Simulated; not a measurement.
# C: normal modes and further scans, part 2 of 2

This session takes C and sets out to compute the harmonic modes and trace the energy along mode 4.

DFT PBE, scalar-relativistic, plane waves, PAW. Earlier steps stand in the parts before.

## Step 11: x = 0.045 Å

File input.yaml:

```yaml
crystal:
  lattice:
    - [0.0, -1.7834, -1.7834]
    - [-1.7834, 0.0, -1.7834]
    - [1.7834, 1.7834, -3.5668]
  atoms:
    - { symbol: C, position: [0.7603011933, 0.7603011933, 0.750000042] }
    - { symbol: C, position: [0.2396988067, 0.2396988067, 0.249999958] }
    - { symbol: C, position: [0.3853011933, 0.3853011933, 0.875000042] }
    - { symbol: C, position: [0.8646988067, 0.8646988067, 0.374999958] }
basis:
  ecutwfc: 420
kpoints:
  mp_grid: { grid: [12, 12, 10] }
hamiltonian:
  xc: pbe
scf:
  occupations: { method: gaussian, width: 0.05 }
output:
  forces: true
  stress: true
  eigenvalues: true
```

Started as:

```
$ dft run input.yaml --threads 2 --pin off --max-ram 5120MiB --backend cpu --events-out ev --progress --plain --runs-dir out
```

Log, shortened:

```text
[...]
SCF converged after 6 iterations
Free energy (F): -1003.177568 eV
[...]
E sigma→0 (E₀):  -1003.177568 eV
Fermi energy:    15.399853 eV
[...]
--- Forces (eV/Å), atoms counted from 1 ---
  atom   1  C      0.23536367     0.23536367     0.48550764
  atom   2  C     -0.25057555    -0.25057555    -0.48534415
  atom   3  C      0.25057555     0.25057555     0.48534415
  atom   4  C     -0.23536367    -0.23536367    -0.48550764
[...]
--- Stress (GPa, compression-positive) ---
        1.896911      -0.105238      -0.158386
       -0.105238       1.896911      -0.158386
       -0.158386      -0.158386       1.203445
  P = ⅓ Tr σ = 1.6658 GPa (16.658 kbar)
--- Band table (eV; the first three rows and the last of 398) ---
  k-point 0: bands = ["-8.1614", "-2.3879", "-0.0496", "10.5192", "10.5300", "13.2667", "13.3009", "13.3460", "18.8991", "18.9243", "18.9254", "21.7720"]
[...]
```

Wall time 2.1 s (2 threads of Intel Xeon Platinum 8488C (Sapphire Rapids), shared host); peak memory 0.43 GiB.

## Step 12: x = 0.015 Å

File input.yaml:

```yaml
crystal:
  lattice:
    - [0.0, -1.7834, -1.7834]
    - [-1.7834, 0.0, -1.7834]
    - [1.7834, 1.7834, -3.5668]
  atoms:
    - { symbol: C, position: [0.7534337311, 0.7534337311, 0.750000014] }
    - { symbol: C, position: [0.2465662689, 0.2465662689, 0.249999986] }
    - { symbol: C, position: [0.3784337311, 0.3784337311, 0.875000014] }
    - { symbol: C, position: [0.8715662689, 0.8715662689, 0.374999986] }
basis:
  ecutwfc: 420
kpoints:
  mp_grid: { grid: [12, 12, 10] }
hamiltonian:
  xc: pbe
scf:
  occupations: { method: gaussian, width: 0.05 }
output:
  forces: true
  stress: true
  eigenvalues: true
  write_density: true
  write_potential: true
  elf: true
  volumetric_format: npy
```

Started as:

```
$ dft run input.yaml --threads 2 --pin off --max-ram 5120MiB --backend cpu --events-out ev --progress --plain --runs-dir out
```

Log, shortened:

```text
Warning: RAYON_NUM_THREADS=2 ignored (pool sized by the plan → 2); use --threads N
[...]
[... 3 set-up lines as earlier in the session ...]
[...]
Crystal: 4 atoms, lattice volume = 22.689 Å³
Basis set: ecut = 420 eV, 457 PW (Γ), exchange–correlation on 36×36×60 points (8 copies of the dense FFT grid, shifted against one another)
Bands: 12, of which v1, the nominal top of the filled ones, is band 8 counted from 1 (7 counted from 0)
[... 2 set-up lines as earlier in the session ...]
k-points: 398 of 1440
[...]
SCF iter   1: F=—  HF=-1003.224936 eV  |F-HF|=—  |Δ(HF+E_count)|=         —  Δρ=1.82e-3  dr2=2.05e-4  ethr=1.77e-3  ⟨swp⟩=5.7  Hψ=27884  notcnv=0
[...]
SCF iter   6: F=-1003.225118 eV  HF=-1003.225118 eV  |F-HF|=6.31e-10  |Δ(HF+E_count)|=   2.61e-8  Δρ=2.70e-6  dr2=1.46e-9  ethr=5.72e-10  ⟨swp⟩=5.6  Hψ=26278  notcnv=0
[...]
SCF converged after 6 iterations
Free energy (F): -1003.225118 eV
[...]
E sigma→0 (E₀):  -1003.225118 eV
Fermi energy:    15.400779 eV
[...]
--- Forces (eV/Å), atoms counted from 1 ---
  atom   1  C      0.07995411     0.07995411     0.16171260
  atom   2  C     -0.08168425    -0.08168425    -0.16165861
  atom   3  C      0.08168425     0.08168425     0.16165861
  atom   4  C     -0.07995411    -0.07995411    -0.16171260
[...]
--- Stress (GPa, compression-positive) ---
        1.770242      -0.013060      -0.016567
       -0.013060       1.770242      -0.016567
       -0.016567      -0.016567       1.693233
  P = ⅓ Tr σ = 1.7446 GPa (17.446 kbar)
--- Band table (eV; the first three rows and the last of 398) ---
  k-point 0: bands = ["-8.1627", "-2.3866", "-0.0616", "10.5096", "10.5108", "13.3101", "13.3139", "13.3189", "18.9082", "18.9110", "18.9111", "21.7816"]
[...]
```

It took 2.8 s on 2 threads of Intel Xeon Platinum 8488C (Sapphire Rapids), shared host; peak memory 0.44 GiB.

The maps below are laid out on this run's own conventional cell (a, b, c = 4.368, 2.522, 4.368 Å).

Density in a lattice plane of the grid's cell (edges 4.37 and 4.37 Å, at 0.000 of the third edge), which holds C.

Ten even steps from '0' (0.09 e/Å³) to '9' (1.88 e/Å³):
```
000011222223468998631000
001123444455789998531000
012356777778999997531000
013578999988888876421000
013689999866666553210000
023689987543333321100000
023689975321111110000000
124688753110000000000000
124688642100000000000000
246898632000000000000011
468998632000000011222223
789998632000001123444445
999998531000001356777777
888886421000012478999988
666654210000013589999876
333322100000013689997643
111110000000013689975321
000000000000023688753210
000000000000124688642100
000000000011246898632000
```
Columns run along the first of these edges and rows up along the second, over one cell in 24 and 20 even steps from the bottom left corner. Atoms in the plane (fractional): C at (0.25, 0.75), C at (0.75, 0.25), C at (0.62, 0.88), C at (0.13, 0.37).

ELF in the same plane.

Ten even steps from '0' (0.02) to '9' (0.94):
```
000123444456765445553100
002355555788851003453100
014565446899841024553100
135653125899852246642000
135531015899754565421000
145532236777554543210000
145666666543322221000000
247899986321000000000000
358999975200000000000001
468898764200000001111123
765444553200000123444456
852002453100001355555688
951014553100013565445899
952246642100024653114899
864566431000135531014899
654543210000135532235787
332221000000135676666654
100000000000247899986421
000000000001368999975200
000001111123568898764100
```
Columns run along the first of these edges and rows up along the second, over one cell in 24 and 20 even steps from the bottom left corner. Atoms in the plane (fractional): C at (0.25, 0.75), C at (0.75, 0.25), C at (0.62, 0.88), C at (0.13, 0.37).

Both are smooth fields of the valence electrons: close to the nuclei they are not physical.

Outside the cores ELF peaks at 0.95 on the C–C line, 0.7 Å from C.

## Step 13: Results of the scan

Collected from the runs (energy zero: the undisturbed cell):

| x (Å) | ΔE (meV/cell) | force along the mode (eV/Å) | pressure (GPa) | gap on the mesh (eV) |
| --- | --- | --- | --- | --- |
| -0.120 | 381.6 | 6.378 | 1.2 | 3.69 |
| -0.060 | 95.1 | 3.175 | 1.6 | 4.06 |
| 0.000 | 0.0 | 0.000 | 1.8 | 4.17 |
| 0.015 | 5.9 | -0.792 | 1.7 | 4.16 |
| 0.030 | 23.8 | -1.585 | 1.7 | 4.14 |
| 0.045 | 53.5 | -2.379 | 1.7 | 4.11 |
| 0.075 | 148.7 | -3.973 | 1.5 | 4.00 |
| 0.090 | 214.3 | -4.773 | 1.4 | 3.92 |
| 0.105 | 292.0 | -5.575 | 1.3 | 3.82 |

Not run, since symmetry makes them alike: 0.120 repeats -0.120, -0.090 repeats 0.090, 0.060 repeats -0.060, -0.030 repeats 0.030. Energy, pressure and gap are the same there.

## Step 14: Results

This closing draws on all 2 parts.

| quantity | value |
| --- | --- |
| modes | 12 from 0 to 1295 cm⁻¹ |
| harmonic wavenumber of the mode (frozen normal mode) | 546 cm⁻¹ |
| the same from the force at an amplitude of 0.015 Å (frozen normal mode) | 547 cm⁻¹ |

Normal modes: the cell is stable against its own zone-centre modes, which says nothing of other wave vectors. Frozen normal mode: the force at the smallest amplitude gives 547 cm⁻¹ against 546 cm⁻¹ from the phonon run, so the curve is close to a parabola there. No sampled point lies below the undisturbed cell. The gap on the mesh stays between 3.69 and 4.17 eV.
